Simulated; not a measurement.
# An interface of Al on AlN, part 2 of 3

This session takes AlN and sets out to strain Al to the base's plane, then build the interface, and read its line-up and energy.

DFT PBE, scalar-relativistic, plane waves, PAW.

### 6 Relaxing the stack

input.yaml reads:

```yaml
crystal:
  lattice:
    - [5.9142640745, 0.0, 0.0]
    - [-2.485110471, 9.0559275298, 0.0]
    - [0.0, 0.0, 14.0790460235]
  atoms:
    - { symbol: "N", position: [0.2213789137, 0.5368964856, 0.0355137698] }
    - { symbol: "N", position: [0.2213789137, 0.2035631523, 0.0355137698] }
    - { symbol: "N", position: [0.2213789137, 0.870229819, 0.0355137698] }
    - { symbol: Al, position: [0.2377696357, 0.7062949393, 0.1120498839] }
    - { symbol: Al, position: [0.2377696357, 0.3729616059, 0.1120498839] }
    - { symbol: Al, position: [0.2377696357, 1.0396282726, 0.1120498839] }
    - { symbol: Al, position: [-0.2998830125, 0.6166861646, 0.1402842347] }
    - { symbol: Al, position: [-0.2998830125, 0.2833528313, 0.1402842347] }
    - { symbol: Al, position: [-0.2998830125, 0.9500194979, 0.1402842347] }
    - { symbol: "N", position: [0.5331156729, 0.7555192788, 0.1766855235] }
    - { symbol: "N", position: [0.5331156729, 0.4221859455, 0.1766855235] }
    - { symbol: "N", position: [0.5331156729, 1.0888526122, 0.1766855235] }
    - { symbol: "N", position: [-0.0045369752, 0.6659105041, 0.2049198743] }
    - { symbol: "N", position: [-0.0045369752, 0.3325771708, 0.2049198743] }
    - { symbol: "N", position: [-0.0045369752, 0.9992438375, 0.2049198743] }
    - { symbol: Al, position: [0.0118537468, 0.8353089578, 0.2814559884] }
    - { symbol: Al, position: [0.0118537468, 0.5019756245, 0.2814559884] }
    - { symbol: Al, position: [0.0118537468, 1.1686422911, 0.2814559884] }
    - { symbol: Al, position: [-0.5257989014, 0.7457001831, 0.3096903391] }
    - { symbol: Al, position: [-0.5257989014, 0.4123668498, 0.3096903391] }
    - { symbol: Al, position: [-0.5257989014, 1.0790335164, 0.3096903391] }
    - { symbol: "N", position: [0.307199784, 0.8845332973, 0.346091628] }
    - { symbol: "N", position: [0.307199784, 0.551199964, 0.346091628] }
    - { symbol: "N", position: [0.307199784, 1.2178666307, 0.346091628] }
    - { symbol: "N", position: [-0.2304528641, 0.7949245226, 0.3743259787] }
    - { symbol: "N", position: [-0.2304528641, 0.4615911893, 0.3743259787] }
    - { symbol: "N", position: [-0.2304528641, 1.128257856, 0.3743259787] }
    - { symbol: Al, position: [-0.2140621421, 0.9643229763, 0.4508620928] }
    - { symbol: Al, position: [-0.2140621421, 0.630989643, 0.4508620928] }
    - { symbol: Al, position: [-0.2140621421, 1.2976563096, 0.4508620928] }
    - { symbol: Al, position: [-0.7517147903, 0.8747142016, 0.4790964435] }
    - { symbol: Al, position: [-0.7517147903, 0.5413808683, 0.4790964435] }
    - { symbol: Al, position: [-0.7517147903, 1.208047535, 0.4790964435] }
    - { symbol: "N", position: [0.0812838951, 1.0135473159, 0.5154977324] }
    - { symbol: "N", position: [0.0812838951, 0.6802139825, 0.5154977324] }
    - { symbol: "N", position: [0.0812838951, 1.3468806492, 0.5154977324] }
    - { symbol: Al, position: [0.0812838951, 1.3468806492, 0.656132261] }
    - { symbol: Al, position: [0.5812838951, 1.3468806492, 0.656132261] }
    - { symbol: Al, position: [-0.0853827715, 1.0135473159, 0.656132261] }
    - { symbol: Al, position: [0.4146172285, 1.0135473159, 0.656132261] }
    - { symbol: Al, position: [-0.2520494382, 0.6802139825, 0.656132261] }
    - { symbol: Al, position: [0.2479505618, 0.6802139825, 0.656132261] }
    - { symbol: Al, position: [-0.079181365, 1.5143872585, 0.7936177737] }
    - { symbol: Al, position: [0.420818635, 1.5143872585, 0.7936177737] }
    - { symbol: Al, position: [-0.2458480317, 1.1810539252, 0.7936177737] }
    - { symbol: Al, position: [0.2541519683, 1.1810539252, 0.7936177737] }
    - { symbol: Al, position: [-0.4125146983, 0.8477205918, 0.7936177737] }
    - { symbol: Al, position: [0.0874853017, 0.8477205918, 0.7936177737] }
    - { symbol: Al, position: [-0.2396466251, 1.6818938678, 0.9311032865] }
    - { symbol: Al, position: [0.2603533749, 1.6818938678, 0.9311032865] }
    - { symbol: Al, position: [-0.4063132918, 1.3485605345, 0.9311032865] }
    - { symbol: Al, position: [0.0936867082, 1.3485605345, 0.9311032865] }
    - { symbol: Al, position: [-0.5729799584, 1.0152272011, 0.9311032865] }
    - { symbol: Al, position: [-0.0729799584, 1.0152272011, 0.9311032865] }
basis:
  ecutwfc: 420
kpoints:
  mp_grid: { grid: [6, 4, 2] }
hamiltonian:
  xc: pbe
scf:
  occupations: { method: gaussian, width: 0.1 }
output:
  forces: true
  stress: true
  eigenvalues: true
  populations: true
  write_density: true
  write_potential: true
  elf: true
  volumetric_format: npy
relax:
  adjacent_minimum: "off"
  f_tol: 0.02
  max_steps: 70
  cell: { fix: [a, b, gamma, alpha, beta], stress_tol: 0.15 }
```

Command:

```console
> dft run input.yaml --threads 4 --pin off --max-ram 10240MiB --backend cpu --events-out ev --progress --plain --runs-dir out
```

Log:

```text
Warning: RAYON_NUM_THREADS=4 ignored (pool sized by the plan → 4); use --threads N
Engine: dft, x86_64-unknown-linux-gnu
Pseudopotentials: kind: paw
Pseudopotential: N, paw, valence charge 5, recommended cutoff 420 eV (normal), N.paw
Pseudopotential: Al, paw, valence charge 3, recommended cutoff 420 eV (normal), Al.paw
Functional definition: PBE
  parameter kappa = 0.804
  parameter beta = 0.06672455060314922
  exchange = pbe_x(kappa = kappa, mu = beta*pi^2/3)
  correlation = pbe_c(beta = beta)
Crystal: 54 atoms, lattice volume = 754.062 Å³
Basis set: ecut = 420 eV, 14749 PW (Γ), exchange–correlation on 80×128×192 points (8 copies of the dense FFT grid, shifted against one another)
Bands: 153, of which v1, the nominal top of the filled ones, is band 99 counted from 1 (98 counted from 0)
Symmetry: 1 space group operations
Space group: P1 (ITA 1), of the structure as read, at distance tolerance 9.1e-5 Å
k-points: 28 of 48 (time reversal used)
Non-local potential: N, projectors of the file, l = 0: 2, l = 1: 2, l = 2: 1
Non-local potential: Al, projectors of the file, l = 0: 2, l = 1: 2, l = 2: 1
PAW form: soft (Blöchl's): semilocal exchange-correlation on the pseudo side does not see the compensation charge
PAW one-centre angular grid: N, 110 points (default); XC on 64 Gauss nodes
PAW one-centre angular grid: Al, 110 points (default); XC on 64 Gauss nodes
Initial density: superposition of atomic densities (neutral atoms: chi_scale 0, normalization atom), corrected by the library's trained network
Initial wavefunctions: pseudopotential atomic-orbital guess
Functional: x = pbe(κ = 0.804, μ = 0.2195149727645171), c = pbe(β = 0.06672455060314922)
SCF iter   1: F=—  HF=-26295.125455 eV  |F-HF|=—  |Δ(HF+E_count)|=         —  Δρ=3.51e-3  dr2=4.24e-1  ethr=1.77e-3  ⟨swp⟩=5.9  Hψ=19816  notcnv=0  defer=468
preconditioner: auto → Kerker (q_TF=auto, 2.183 Å⁻¹)  [metal: Δε(μ)=0.009 eV  Ē_g=10.005 eV  σ=0.100 eV  W_gap=0.05  n_scr=132 (ndim 8)  ℏωp=19.0 eV  f_vac=0.000  D(μ)=11.56/eV (n_scr^D=62)]
SCF iter   2: F=—  HF=-26295.100269 eV  |F-HF|=—  |Δ(HF+E_count)|=   2.52e-2  Δρ=2.12e-3  dr2=2.24e-1  ethr=2.14e-4  ⟨swp⟩=1.0  Hψ=4928  notcnv=0  defer=607
SCF iter   3: F=—  HF=-26295.077274 eV  |F-HF|=—  |Δ(HF+E_count)|=   2.30e-2  Δρ=4.90e-4  dr2=2.22e-2  ethr=1.13e-4  ⟨swp⟩=2.0  Hψ=3327  notcnv=0  defer=607
SCF iter   4: F=—  HF=-26295.074967 eV  |F-HF|=—  |Δ(HF+E_count)|=   2.31e-3  Δρ=2.62e-4  dr2=9.56e-3  ethr=1.12e-5  ⟨swp⟩=1.1  Hψ=3008  notcnv=0  defer=607
SCF iter   5: F=—  HF=-26295.073738 eV  |F-HF|=—  |Δ(HF+E_count)|=   1.23e-3  Δρ=1.47e-4  dr2=1.21e-3  ethr=4.83e-6  ⟨swp⟩=2.2  Hψ=3659  notcnv=0  defer=607
SCF iter   6: F=—  HF=-26295.073565 eV  |F-HF|=—  |Δ(HF+E_count)|=   1.74e-4  Δρ=8.27e-5  dr2=1.75e-4  ethr=6.14e-7  ⟨swp⟩=2.4  Hψ=5419  notcnv=0  defer=607
SCF iter   7: F=—  HF=-26295.073531 eV  |F-HF|=—  |Δ(HF+E_count)|=   3.37e-5  Δρ=2.25e-5  dr2=1.37e-5  ethr=8.82e-8  ⟨swp⟩=2.1  Hψ=5099  notcnv=0  defer=607
SCF iter   8: F=—  HF=-26295.073211 eV  |F-HF|=—  |Δ(HF+E_count)|=   3.20e-4  Δρ=7.93e-6  dr2=1.22e-6  ethr=6.93e-9  ⟨swp⟩=2.0  Hψ=7065  notcnv=0  defer=668
SCF iter   9: F=-26295.073211 eV  HF=-26295.073211 eV  |F-HF|=4.77e-8  |Δ(HF+E_count)|=   1.59e-7  Δρ=2.24e-6  dr2=7.12e-8  ethr=5.05e-11  ⟨swp⟩=16.6  Hψ=35717  notcnv=0
SCF 1 converged in 9 iterations: F = -26295.073211 eV  dr2 = 7.12e-8
relax step   1: F+E_penalty+E_count = -26295.07321066 eV  Δ(F+E_penalty+E_count) = +0.000e0 eV  max|allowed force component| = 1.278e0 eV/Å  Δτ_max = 0.0000 Å  P = -4.226 GPa  Ω = 754.062 Å³  fix = [a, b, alpha, beta, gamma]  reactions: a -2.129, b -5.487 GPa; alpha -0.812, beta -0.145, gamma +1.478 GPa/rad  (9 SCF iters, dr2 threshold 1.00e-7 eV, accepted)
[... from here on, the SCF cycles and remarks between the steps are left out ...]
relax step   2: F+E_penalty+E_count = -26297.01590747 eV  Δ(F+E_penalty+E_count) = -1.943e0 eV  max|allowed force component| = 8.976e-1 eV/Å  Δτ_max = 0.2000 Å  P = -2.009 GPa  Ω = 727.009 Å³  energy of the carried Pulay correction = +4.602e-2 eV  fix = [a, b, alpha, beta, gamma]  reactions: a -0.555, b -4.632 GPa; alpha -0.936, beta +0.024, gamma +1.415 GPa/rad  (9 SCF iters, dr2 threshold 5.40e-6 eV, accepted)
relax step   3: F+E_penalty+E_count = -26297.90082468 eV  Δ(F+E_penalty+E_count) = -8.849e-1 eV  max|allowed force component| = 4.591e-1 eV/Å  Δτ_max = 0.1935 Å  P = -0.605 GPa  Ω = 718.215 Å³  energy of the carried Pulay correction = +6.135e-2 eV  fix = [a, b, alpha, beta, gamma]  reactions: a +0.505, b -4.196 GPa; alpha -0.873, beta +0.491, gamma +1.140 GPa/rad  (9 SCF iters, dr2 threshold 5.40e-6 eV, accepted)
relax step   4: F+E_penalty+E_count = -26298.27338707 eV  Δ(F+E_penalty+E_count) = -3.726e-1 eV  max|allowed force component| = 4.113e-1 eV/Å  Δτ_max = 0.2000 Å  P = -0.724 GPa  Ω = 720.937 Å³  energy of the carried Pulay correction = +5.659e-2 eV  fix = [a, b, alpha, beta, gamma]  reactions: a +0.481, b -3.736 GPa; alpha -0.951, beta +0.364, gamma +1.030 GPa/rad  (9 SCF iters, dr2 threshold 5.40e-6 eV, accepted)
relax step   5: F+E_penalty+E_count = -26298.54035744 eV  Δ(F+E_penalty+E_count) = -2.670e-1 eV  max|allowed force component| = 2.157e-1 eV/Å  Δτ_max = 0.1926 Å  P = -0.898 GPa  Ω = 723.922 Å³  energy of the carried Pulay correction = +5.138e-2 eV  fix = [a, b, alpha, beta, gamma]  reactions: a +0.456, b -3.187 GPa; alpha -1.023, beta +0.153, gamma +0.849 GPa/rad  (8 SCF iters, dr2 threshold 5.40e-6 eV, accepted)
relax step   6: F+E_penalty+E_count = -26298.80003911 eV  Δ(F+E_penalty+E_count) = -2.597e-1 eV  max|allowed force component| = 2.234e-1 eV/Å  Δτ_max = 0.2000 Å  P = -0.670 GPa  Ω = 725.810 Å³  energy of the carried Pulay correction = +4.810e-2 eV  fix = [a, b, alpha, beta, gamma]  reactions: a +0.757, b -2.436 GPa; alpha -1.444, beta -0.193, gamma +0.451 GPa/rad  (10 SCF iters, dr2 threshold 2.91e-6 eV, accepted)
relax step   7: F+E_penalty+E_count = -26298.95658170 eV  Δ(F+E_penalty+E_count) = -1.565e-1 eV  max|allowed force component| = 2.956e-1 eV/Å  Δτ_max = 0.2000 Å  P = -0.456 GPa  Ω = 726.499 Å³  energy of the carried Pulay correction = +4.691e-2 eV  fix = [a, b, alpha, beta, gamma]  reactions: a +0.886, b -1.940 GPa; alpha -1.901, beta -0.298, gamma +0.275 GPa/rad  (8 SCF iters, dr2 threshold 3.12e-6 eV, accepted)
Crystal: 54 atoms, lattice volume = 726.102 Å³
Basis set: ecut = 420 eV, 14207 PW (Γ), exchange–correlation on 80×128×192 points (8 copies of the dense FFT grid, shifted against one another)
iter 1 solved again at ethr=1.09e-4 eV; its pass at ethr=3.10e-3 eV (dr2=2.15e-1 eV) is discarded
SCF iter   1: F=—  HF=-26299.116313 eV  |F-HF|=—  |Δ(HF+E_count)|=         —  Δρ=5.05e-3  dr2=2.15e-1  ethr=1.09e-4  ⟨swp⟩=4.3  Hψ=18977  notcnv=0  defer=2
preconditioner: auto → Kerker (q_TF=auto, 2.197 Å⁻¹)  [metal: Δε(μ)=0.032 eV  Ē_g=10.259 eV  σ=0.100 eV  W_gap=0.18  n_scr=132 (ndim 8)  ℏωp=19.4 eV  f_vac=0.000  D(μ)=7.39/eV (n_scr^D=26)]
SCF iter   2: F=—  HF=-26299.087138 eV  |F-HF|=—  |Δ(HF+E_count)|=   2.92e-2  Δρ=2.96e-3  dr2=7.10e-2  ethr=1.08e-4  ⟨swp⟩=1.0  Hψ=4330  notcnv=0  defer=1
SCF iter   3: F=—  HF=-26299.077099 eV  |F-HF|=—  |Δ(HF+E_count)|=   1.00e-2  Δρ=1.33e-3  dr2=1.59e-2  ethr=3.58e-5  ⟨swp⟩=2.4  Hψ=6394  notcnv=0  defer=1
SCF iter   4: F=—  HF=-26299.074319 eV  |F-HF|=—  |Δ(HF+E_count)|=   2.78e-3  Δρ=2.12e-4  dr2=4.50e-4  ethr=8.03e-6  ⟨swp⟩=2.0  Hψ=6475  notcnv=0  defer=1
SCF iter   5: F=—  HF=-26299.074648 eV  |F-HF|=—  |Δ(HF+E_count)|=   3.29e-4  Δρ=1.17e-4  dr2=1.88e-4  ethr=2.27e-7  ⟨swp⟩=2.0  Hψ=6485  notcnv=0  defer=1
SCF iter   6: F=—  HF=-26299.074624 eV  |F-HF|=—  |Δ(HF+E_count)|=   2.36e-5  Δρ=3.14e-5  dr2=4.06e-5  ethr=9.48e-8  ⟨swp⟩=2.0  Hψ=6171  notcnv=0  defer=1
Step cancelled. What follows is not a result of the run: it is the report of the last solve that finished, which converged after 8 SCF iterations.
Free energy (F): -26298.956582 eV
Harris-Foulkes:  -26298.956583 eV  (|F-HF|=1.21e-6)
Internal energy: -26298.919431 eV  (E = F + TS)
E sigma→0 (E₀):  -26298.938006 eV
Entropy (-TS):   -0.037151 eV (-0.688 meV/atom)
Fermi energy:    8.006667 eV
--- Per-component energies (eV) ---
  E_band       = 270.360234
  E_kinetic    = 3238.630810
  E_local      = -9120.840601  (includes V_loc(G=0)·N_el)
  E_nonlocal   = 1183.863753
  E_hartree    = 3944.930537
  E_xc         = -2530.031679
  E_vxc        = -2440.725070  (∫ρ·V_xc dr)
  E_paw        = -19120.839833  (= ΣΔE_a)
  E_vpaw       = -480.488239  (= ΣTr[D̂ρ^β])
  E_aug_tail   = 0.001608  (compensation charges beyond the density's cutoff)
  E_ewald      = -3894.634027
  E_smearing   = -0.037151  (= −TS)
  E_closure    = -0.000000  (closes the sum)
  Σ components = -26298.956582   (vs F -26298.956582, Δ=0.00e0)
--- Forces (eV/Å), atoms counted from 1 ---
  atom   1  N     -0.07074604     0.29556788     0.01561634
  atom   2  N      0.12826146    -0.05007170     0.00194691
  atom   3  N     -0.07968184     0.21624361    -0.03167924
  atom   4  Al     0.02438319     0.04117948    -0.06740320
  atom   5  Al     0.06612451     0.03090478    -0.03323776
  atom   6  Al    -0.00053368    -0.09165916     0.01859948
  atom   7  Al     0.02624402    -0.01340635     0.05847882
  atom   8  Al    -0.03837102     0.04892107     0.10702037
  atom   9  Al    -0.01816913    -0.00717907     0.02671773
  atom  10  N     -0.01212122    -0.04278092    -0.01672961
  atom  11  N      0.02862755     0.00297848     0.01149851
  atom  12  N     -0.00724190     0.02269301     0.00953054
  atom  13  N      0.03396619    -0.01836084     0.00849121
  atom  14  N      0.01137734     0.00992958     0.06119935
  atom  15  N      0.00138776     0.01355571    -0.03232505
  atom  16  Al     0.04584537     0.00081964    -0.03980178
  atom  17  Al    -0.02938323     0.03835769    -0.03748897
  atom  18  Al    -0.01392314     0.01008181    -0.03133831
  atom  19  Al    -0.01476894     0.02984933    -0.02692779
  atom  20  Al    -0.00345406     0.01041755    -0.01817236
  atom  21  Al     0.01063340    -0.03528051    -0.03506367
  atom  22  N     -0.00715898     0.00948251    -0.01083661
  atom  23  N      0.01931728    -0.02351531    -0.01234124
  atom  24  N      0.03566995     0.03160589    -0.00609319
  atom  25  N     -0.00695078     0.00199968     0.03605553
  atom  26  N     -0.01269272     0.00662605     0.03235338
  atom  27  N     -0.02335101     0.03989072    -0.00372922
  atom  28  Al     0.03788219     0.00031405    -0.00180894
  atom  29  Al    -0.00574272     0.01486090    -0.02093467
  atom  30  Al     0.05527442     0.02041140    -0.01717009
  atom  31  Al     0.02618084     0.00023016    -0.02541218
  atom  32  Al    -0.03179020     0.00989058     0.07611590
  atom  33  Al    -0.05613968     0.03597471     0.02771245
  atom  34  N     -0.00589357    -0.03653721     0.10505667
  atom  35  N     -0.03692820     0.05579794     0.08562262
  atom  36  N     -0.01660121    -0.03230314     0.00150867
  atom  37  Al     0.05481941     0.06580505    -0.05126041
  atom  38  Al    -0.02212624    -0.02136106    -0.00922188
  atom  39  Al     0.04018259     0.05468248    -0.11586870
  atom  40  Al    -0.01457510    -0.02424936     0.00234349
  atom  41  Al    -0.04492813    -0.02333792    -0.00167265
  atom  42  Al     0.03541562    -0.04711831    -0.09655958
  atom  43  Al     0.00314667    -0.02806983    -0.02028466
  atom  44  Al     0.00859672    -0.05624375    -0.03264191
  atom  45  Al    -0.03440941    -0.00464066    -0.04399801
  atom  46  Al    -0.03646165     0.00861010     0.03606271
  atom  47  Al    -0.01886940    -0.01946899    -0.04510269
  atom  48  Al     0.00414386    -0.00491247    -0.04976327
  atom  49  Al    -0.00364402    -0.04130726     0.06860671
  atom  50  Al     0.03643548    -0.14123901    -0.03910240
  atom  51  Al    -0.04712382    -0.01800668     0.03228312
  atom  52  Al    -0.08149790    -0.12052786     0.02547656
  atom  53  Al    -0.00157635    -0.08241622     0.17067161
  atom  54  Al     0.06298866    -0.14375607    -0.04266788
  max |Σ_I F_I| component: 2.33e-3 eV/Å
--- Stress (GPa, compression-positive) ---
        0.542994       0.239427      -0.205283
        0.239433      -2.151589       1.832839
       -0.205305       1.832864      -0.592531
  P = ⅓ Tr σ = -0.7337 GPa (-7.337 kbar)
--- Band table (eV; the first three rows and the last of 28) ---
  k-point 0: bands = ["-9.2148", "-8.4875", "-8.2656", "-8.2541", "-7.8279", "-7.7561", "-7.7089", "-7.4524", "-7.3845", "-7.3439", "-7.3048", "-7.2714", "-7.1928", "-7.1590", "-6.9780", "-6.8944", "-6.7777", "-6.5188", "-2.0508", "-0.4595", "-0.3886", "-0.1861", "0.0415", "0.4496", "0.5926", "0.6239", "0.7014", "0.7485", "0.7578", "0.7963", "0.8274", "0.9022", "1.0284", "1.0921", "1.1606", "1.1866", "1.3737", "1.4044", "1.6327", "1.7045", "1.7980", "1.8911", "2.0462", "2.0888", "2.1536", "2.2976", "2.3380", "2.5014", "2.6222", "2.6726", "2.6763", "2.8318", "2.8955", "2.9649", "3.0187", "3.2098", "3.2475", "3.6119", "3.6832", "3.8691", "3.9409", "3.9568", "3.9990", "4.0116", "4.1086", "4.1284", "4.1510", "4.2261", "4.2290", "4.3274", "4.3567", "4.4101", "4.5004", "4.5109", "4.5531", "4.6202", "4.6856", "4.7176", "4.7722", "4.8983", "4.9207", "4.9625", "5.0565", "5.1732", "5.2787", "5.3353", "5.3956", "5.4409", "5.7748", "5.8946", "6.0310", "6.1366", "6.2047", "6.3715", "6.6526", "6.8760", "7.0763", "7.1008", "7.5412", "7.7449", "8.1879", "8.3744", "8.4902", "8.6544", "8.9046", "9.0724", "9.1086", "9.3773", "9.9822", "10.1233", "10.2273", "10.4844", "10.6118", "10.7751", "10.8543", "10.9888", "11.0671", "11.2013", "11.2897", "11.3405", "11.4260", "11.4494", "11.5996", "11.7935", "11.8604", "11.9888", "11.9904", "12.0435", "12.2862", "12.3191", "12.3558", "12.5057", "12.5667", "12.6894", "12.7611", "12.8339", "12.9108", "13.0081", "13.1786", "13.2331", "13.3098", "13.4070", "13.4585", "13.5733", "13.7004", "13.7563", "13.7963", "13.9206", "14.0370", "14.0652", "14.1879", "14.2778", "14.3216"]
[... 3 lines left out ...]
End of that report.
Error: SIGTERM received: cancelled by the caller after 6 completed SCF iterations
```

Run time: 37 min. Hardware: 4 threads of Intel Xeon at 2.50GHz (Skylake/Cascade Lake), shared host.

The run hit its time limit, so its numbers aren't used.

### 7 The interface cell

18 atoms of Al (100) lie on 36 atoms of AlN (101), repeated as a superlattice. The planes that meet are N and Al at one interface, N and Al at the other. The film is shifted by (0.5, 0.5) of the plane's vectors.

The stack as built. Layers, bottom to top:

```csv
plane,atoms per cell,height over the lowest (Å)
1,N3,0.00
2,Al3,1.08
3,Al3,1.48
4,N3,1.99
5,N3,2.39
6,Al3,3.46
7,Al3,3.86
8,N3,4.37
9,N3,4.77
10,Al3,5.85
11,Al3,6.25
12,N3,6.76
13,Al6,8.71
14,Al6,10.64
15,Al6,12.58
```

(Part 2 of 3 ends here.)
